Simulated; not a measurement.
# Te2Au (P-3m1): convergence test of the k-point mesh from a Python script

How fine a k-point mesh does Te2Au (P-3m1) need? A script is to give a convergence test of the k-point mesh; the system is Te2Au (P-3m1).

Program: an electronic-structure code, driven from Python. Level of theory: DFT r2SCAN, plane waves, PAW. These are calculated values, not measurements.

## 1. Starting point

It takes space group P-3m1 (No. 164, trigonal). Conventional cell: a = 4.078 Å, b = 4.078 Å, c = 5.000 Å, α = 90.00°, β = 90.00°, γ = 120.00°. Te (site symmetry 3m) has 3 Au at 2.77 Å and 3 Te at 3.13 Å in its first shell of neighbours. Au (site symmetry -3m) has 6 Te at 2.77 Å in its first shell of neighbours.

The script holds or builds the structure itself.

## 2. The code

kconv_te2au.py

```python
"""Convergence of Te2Au with the k-point mesh."""

import csv
import warnings

import dft as az
from pymatgen.core import Lattice, Structure
from pymatgen.io.ase import AseAtomsAdaptor

warnings.simplefilter("ignore", az.DeckWarning)

pmg_structure = Structure(
    Lattice([[4.078, 0.0, 0.0], [-2.039, 3.53165, 0.0], [0.0, 0.0, 5.0]]),
    ["Te", "Te", "Au"],
    [
        [2 / 3, 1 / 3, 0.2932],
        [1 / 3, 2 / 3, 0.7068],
        [0.0, 0.0, 0.0],
    ],
)
te2au = az.Crystal.from_ase(AseAtomsAdaptor.get_atoms(pmg_structure))

calc = te2au.calculation()
calc = calc.functional("r2scan")
calc = calc.occupations("Fermi-Dirac", width=0.15).basis(530)

rows = []
for value in [(2, 2, 2), (3, 3, 2), (4, 4, 3), (5, 5, 4), (6, 6, 5), (8, 8, 6)]:
    r = calc.kpoints(mesh=value).run(threads=1, pin="off").report
    rows.append((value, r["free_energy_ev"] / len(r["lattice"]["sites"]), r["n_iterations"], r["n_kpoints"]))

with open("kconv.csv", "w", newline="") as handle:
    writer = csv.writer(handle)
    writer.writerow(["mesh", "F/atom (eV)", "iterations", "k-points"])
    writer.writerows([round(v, 5) if isinstance(v, float) else v for v in row] for row in rows)

# differences from the last row
for row in rows[:-1]:
    shift = 1000 * (row[1] - rows[-1][1])
    print(f"{row[0]}: {shift:+.2f} meV/atom" + ("  (within 5 meV)" if abs(shift) < 5 else ""))
```

## 3. What the engine is handed

The package turns the script's settings into the engine's input (first run):

```yaml
crystal:
  lattice:
    - [4.078, 0.0, 0.0]
    - [-2.039, 3.53165, 0.0]
    - [0.0, 0.0, 5.0]
  atoms:
    - { symbol: Te, position: [0.6666666666666665, 0.3333333333333333, 0.2932] }
    - { symbol: Te, position: [0.3333333333333333, 0.6666666666666666, 0.7068] }
    - { symbol: Au, position: [0.0, 0.0, 0.0] }
basis:
  ecutwfc: 530.0
kpoints:
  mp_grid:
    grid: [2, 2, 2]
hamiltonian:
  xc: r2scan
scf:
  occupations:
    method: fermi_dirac
    width: 0.15
```

## 4. Running it

Command:

```bash
$ python kconv_te2au.py
```

What it wrote:

```text
(2, 2, 2): +147.25 meV/atom
(3, 3, 2): +6.05 meV/atom
(4, 4, 3): -7.82 meV/atom
(5, 5, 4): -0.96 meV/atom  (within 5 meV)
(6, 6, 5): -2.43 meV/atom  (within 5 meV)
```

Wall time 41 s (1 thread of AMD EPYC 7R43 (Zen 3), shared host); peak memory 0.68 GiB.

kconv.csv, as written:

```csv
mesh,F/atom (eV),iterations,k-points
"(2, 2, 2)",-9050.91828,8,4
"(3, 3, 2)",-9051.05948,7,6
"(4, 4, 3)",-9051.07335,8,9
"(5, 5, 4)",-9051.06649,8,17
"(6, 6, 5)",-9051.06796,7,27
"(8, 8, 6)",-9051.06554,7,50
```

## 5. Inputs of later runs

The engine's inputs for some of the other runs:

Run 3, against run 1:

```diff
@@ -14 +14 @@
-    grid: [2, 2, 2]
+    grid: [4, 4, 3]
```

Run 4, against run 1:

```diff
@@ -14 +14 @@
-    grid: [2, 2, 2]
+    grid: [5, 5, 4]
```

Run 5, against run 1:

```diff
@@ -14 +14 @@
-    grid: [2, 2, 2]
+    grid: [6, 6, 5]
```

## 6. Run by run

From the records of these 6 runs:

```
run     k mesh  energy from run 6 (meV/atom)  SCF cycles  CPU time (s)
  1  [2, 2, 2]                        147.25           8           2.9
  2  [3, 3, 2]                          6.05           7           2.9
  3  [4, 4, 3]                         -7.82           8           3.9
  4  [5, 5, 4]                         -0.96           8           6.3
  5  [6, 6, 5]                         -2.43           7           7.5
  6  [8, 8, 6]                          0.00           7            14
```

Energies are free energies F = E - TS of the smeared occupations. 

## 7. Summary of results

```
                              quantity           value
                         runs compared               6
       last run but one, from the last  -2.43 meV/atom
within 5 meV/atom of the last run from       [5, 5, 4]
```

In words: From 5×5×4 on it stays within 5 meV an atom of the value at 8×8×6; the first row (2×2×2) is off by 147.3 meV and the last but one by 2.43 meV. This holds for F at a smearing of 0.15 eV; a narrower one needs a denser mesh. It goes up and down, since the sum over k-points isn't variational. The last run costs about 4.8 times the first. What to keep in mind:
- A Fermi-Dirac width this large means warm electrons, whose thermal share enters the free energy.
- Spin-orbit coupling, which matters for elements this heavy, is left out.
- Shifts are counted from the finest mesh, which is itself no proven limit.
